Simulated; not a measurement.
# ScPt5Cl: from a guess to a relaxed structure

Where does this trial cell of ScPt5Cl go when cell and atoms are let free?

Method: DFT PBE, scalar-relativistic, plane waves, PAW.

## (1) The starting structure

The structure is tetragonal, space group P4/mmm (No. 123). The conventional cell has a = 4.176 Å, b = 4.176 Å, c = 6.802 Å, α = 90.00°, β = 90.00°, γ = 90.00°. Around Sc (site symmetry 4/mmm) lie 12 Pt at 2.95 to 2.99 Å. Pt (site symmetry 4/mmm) has 4 Sc at 2.95 Å and 8 Pt at 2.99 Å in its first shell of neighbours. Around Pt (site symmetry 2mm) lie 2 Cl at 2.44 Å and 1 Pt at 2.52 Å. Cl (site symmetry 4/mmm) is surrounded by 8 Pt at 2.44 Å.

Coordinates:

```
CELL_PARAMETERS angstrom
4.17613 0.00000 0.00000
0.00000 4.17613 0.00000
0.00000 0.00000 6.80156
ATOMIC_POSITIONS crystal
Sc 0.00000 0.00000 0.00000
Pt 0.50000 0.50000 0.00000
Pt 0.00000 0.50000 0.31490
Pt 0.50000 0.00000 0.31490
Pt 0.00000 0.50000 0.68510
Pt 0.50000 0.00000 0.68510
Cl 0.00000 0.00000 0.50000
```

The cell is invented: species swapped into a database cell of SmGa5Co (P4/mmm, No. 123), with Sc on the Sm sites, Pt on the Ga sites and Cl on the Co sites. Lengths come from tabulated atomic sizes and are only a guess.

## (2) The guess as it stands, on a coarse mesh

File input.yaml:

```yaml
crystal:
  lattice:
    - [4.17612775, 0.0, 0.0]
    - [0.0, 4.17612775, 0.0]
    - [0.0, 0.0, 6.80156204]
  atoms:
    - { symbol: Sc, position: [0.0, 0.0, 0.0] }
    - { symbol: Pt, position: [0.5, 0.5, 0.0] }
    - { symbol: Pt, position: [0.0, 0.5, 0.31490469] }
    - { symbol: Pt, position: [0.5, 0.0, 0.31490469] }
    - { symbol: Pt, position: [0.0, 0.5, 0.68509531] }
    - { symbol: Pt, position: [0.5, 0.0, 0.68509531] }
    - { symbol: Cl, position: [0.0, 0.0, 0.5] }
basis:
  ecutwfc: 420
kpoints:
  mp_grid: { grid: [4, 4, 4] }
hamiltonian:
  xc: pbe
scf:
  occupations: { method: gaussian, width: 0.1 }
  lower_state_search: "off"
output:
  forces: true
  stress: true
  eigenvalues: true
```

Command:

```
$ dft run input.yaml --threads 1 --pin off --max-ram 2560MiB --backend cpu --events-out ev --progress --plain --runs-dir out
```

What it wrote (excerpt; [...] marks lines left out):

```text
[...]
SCF converged after 8 iterations
Free energy (F): -65828.569152 eV
[...]
E sigma→0 (E₀):  -65828.541511 eV
Entropy (-TS):   -0.055283 eV (-7.898 meV/atom)
Fermi energy:    17.788410 eV
[...]
--- Forces (eV/Å), atoms counted from 1 ---
  atom   1  Sc    -0.00000000     0.00000000     0.00000000
  atom   2  Pt     0.00000000     0.00000000     0.00000000
  atom   3  Pt     0.00000000     0.00000000    -3.85902921
  atom   4  Pt     0.00000000     0.00000000    -3.85902921
  atom   5  Pt     0.00000000     0.00000000     3.85902921
  atom   6  Pt     0.00000000     0.00000000     3.85902921
  atom   7  Cl    -0.00000000    -0.00000000     0.00000000
[...]
--- Stress (GPa, compression-positive) ---
        1.980779       0.000000       0.000000
        0.000000       1.980779       0.000000
        0.000000       0.000000      12.753038
  P = ⅓ Tr σ = 5.5715 GPa (55.715 kbar)
--- Band table (eV; the first three rows and the last of 18) ---
[...]
```

Run time: 4.8 s. Hardware: 1 thread of Intel Xeon Platinum 8488C (Sapphire Rapids), shared host; peak memory 0.5 GiB.

The probe gives pressure 5.6 GPa, largest force 3.86 eV/Å, gap on this mesh none (metal). A cheap, loose relaxation comes first.

## (3) Spin check on a coarse mesh

File input.yaml:

```yaml
crystal:
  lattice:
    - [4.17612775, 0.0, 0.0]
    - [0.0, 4.17612775, 0.0]
    - [0.0, 0.0, 6.80156204]
  atoms:
    - { symbol: Sc, position: [0.0, 0.0, 0.0] }
    - { symbol: Pt, position: [0.5, 0.5, 0.0], spin: 1.0 }
    - { symbol: Pt, position: [0.0, 0.5, 0.31490469], spin: 1.0 }
    - { symbol: Pt, position: [0.5, 0.0, 0.31490469], spin: 1.0 }
    - { symbol: Pt, position: [0.0, 0.5, 0.68509531], spin: 1.0 }
    - { symbol: Pt, position: [0.5, 0.0, 0.68509531], spin: 1.0 }
    - { symbol: Cl, position: [0.0, 0.0, 0.5] }
basis:
  ecutwfc: 420
kpoints:
  mp_grid: { grid: [4, 4, 4] }
hamiltonian:
  xc: pbe
scf:
  occupations: { method: gaussian, width: 0.1 }
  lower_state_search: "off"
output:
  forces: true
  stress: true
  eigenvalues: true
  populations: true
magnetization:
  spin_polarized: true
```

Command:

```
$ dft run input.yaml --threads 1 --pin off --max-ram 2560MiB --backend cpu --events-out ev --progress --plain --runs-dir out
```

What it wrote (excerpt; [...] marks lines left out):

```text
[...]
SCF converged after 17 iterations
Magnetization: 0.0000 μB (54.0000 up, 54.0000 down)
Absolute magnetization: 0.0000 μB (∫|ρ↑−ρ↓|, with the PAW one-centre terms)
Spin contamination: 0.0000 ħ² per cell (⟨S²⟩ above its minimum at these occupations)
[...]
Free energy (F): -65828.569152 eV
[...]
E sigma→0 (E₀):  -65828.541510 eV
Entropy (-TS):   -0.055283 eV (-7.898 meV/atom)
Fermi energy:    17.788427 eV
[...]
        0.000000       0.000000      12.753104
  P = ⅓ Tr σ = 5.5714 GPa (55.714 kbar)
--- Band table (eV; the first three rows and the last of 36) ---
[...]
--- Löwdin populations: 7 sites ---
  site symbol       q [e]    m [muB]
     0     Sc     10.5331    -0.0000
     1     Pt     17.9949     0.0000
     2     Pt     17.9007     0.0000
     3     Pt     17.9007     0.0000
     4     Pt     17.9007     0.0000
     5     Pt     17.9007     0.0000
     6     Cl      6.9119     0.0000
  spilling = 0.008865 (of n_electrons = 108.000000)
```

It took 20 s on 1 thread of Intel Xeon Platinum 8488C (Sapphire Rapids), shared host; peak memory 0.59 GiB.

Site by site:

| atom | Löwdin electrons |
| --- | --- |
| Sc1 | 10.53 |
| Pt2 | 17.99 |
| Pt3 | 17.90 |
| Pt4 | 17.90 |
| Pt5 | 17.90 |
| Pt6 | 17.90 |
| Cl7 | 6.91 |

The Löwdin counts miss 0.96 of the 108 electrons, which the atomic orbitals do not span, so they are no charges.

The same cell is solved with trial moments on Pt. The largest site moment that stays is 0.00 μB and the cell's total 0.00 μB. The workflow keeps spin only above 0.25 μB on a site, so the next run goes without spin.

[end of part 1 of 4]
